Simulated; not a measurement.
# HfH2 (quintet): trial inputs and their diagnosis at angle H2–Hf1–H3 = 125.2°

1 input is run for HfH2 (quintet) as typed; the log has to tell whether the result can be used and what must change.

Program: an electronic-structure code, Gaussian basis. Level of theory: the settings change from run to run. These are calculated values, not measurements.

23 further runs of the same task are left out: 12 for a known fault of the program, 8 that didn't finish, 3 set aside as unsound or not needed.

**1. The geometry**

The geometry derives from a PBE0/def2-TZVP stationary point (not a proven minimum). One angle is set to the value named; bond lengths are kept. No spin-orbit coupling is included. Elements past krypton take def2 core potentials.

3 atoms, charge 0, spin multiplicity 5.

Atoms are counted from 1 here; the program's logs count them from 0.

Bond lengths: Hf1–H2 1.961 Å, Hf1–H3 1.961 Å. Angles: H2–Hf1–H3 125.2°.

**2. Attempt 1**

The input, in.yaml:

```yaml
crystal:
  periodic: [false, false, false]
  atoms:
    - {symbol: Hf, position_ang: [-0.010079, 0.000000, 0.000000]}
    - {symbol: H, position_ang: [0.892419, 0.000000, -1.741095]}
    - {symbol: H, position_ang: [0.892419, 0.000000, 1.741095]}
basis:
  gaussian: {orbitals: def2-mTZVP, fitting: {mean_field: def2-universal-jkfit}}
magnetization: {spin_polarized: false, initial_magnetization: 4}
correlation: {method: sc_nevpt2, electrons: outside_noble_gas, active_space: {window: {electrons: 2, orbitals: 200}}}
accuracy: high
```

On the command line:

```sh
$ dft run in.yaml --threads 1 --pin off --events-out ev --progress --plain --max-ram 2393MiB
```

What it wrote:

```text
Functional definition: HF
  name "HF"
  cite "Fock, Z. Phys. 61, 126 (1930) doi:10.1007/BF01340294"
  parent pbe
  exchange = exact_x
  correlation = 0
263 factors; integrals over basis functions are off by at most 6.7e-1 eV
mean field evaluation 1: about -1314.9360 eV, gradient 6.9e0 eV
mean field evaluation 2: about -1315.6820 eV, gradient 4.9e0 eV
mean field evaluation 4: about -1315.8469 eV, gradient 8.2e-1 eV
mean field evaluation 8: about -1315.8809 eV, gradient 5.7e-2 eV
mean field evaluation 16: about -1315.8812 eV, gradient 1.3e-4 eV
mean field evaluation 32: about -1312.3299 eV, gradient 1.6e1 eV
mean field evaluation 64: about -1315.9710 eV, gradient 1.3e0 eV
mean field evaluation 96: about -1315.9239 eV, gradient 3.5e0 eV
mean field evaluation 128: about -1316.5047 eV, gradient 1.0e0 eV
mean field evaluation 160: about -1316.5068 eV, gradient 6.0e-1 eV
mean field evaluation 192: about -1316.3071 eV, gradient 1.0e0 eV
mean field evaluation 224: about -1315.8691 eV, gradient 3.7e-1 eV
mean field -1316.58328081 eV, -48.3835431574 hartree, gradient 3.0e-8 eV, S^2 6.000000; 27 other end points of the search recorded, 0 dependent functions left out
reference -1315.88118807 eV, -48.3577417253 hartree; 9, 5 occupied and 33, 37 virtual orbitals, 263 factors
Error: 2 electrons in 200 orbitals form no window around the highest filled level of the reference
```

It took 1.4 s on 1 thread of Arm Neoverse V2, shared host.

What is wrong: The run stopped with an error. The active window can't be built from these electrons and orbitals. Cure: choose counts that fit the spin, the electrons and the basis.

**3. How the runs ended**

```tsv
attempt	level	ended	cause	time
1	NEVPT2(2,200)/def2-mTZVP	stopped by an error	the active window can't be built from these electrons and orbitals	1.4 s
```

1 stopped by an error.
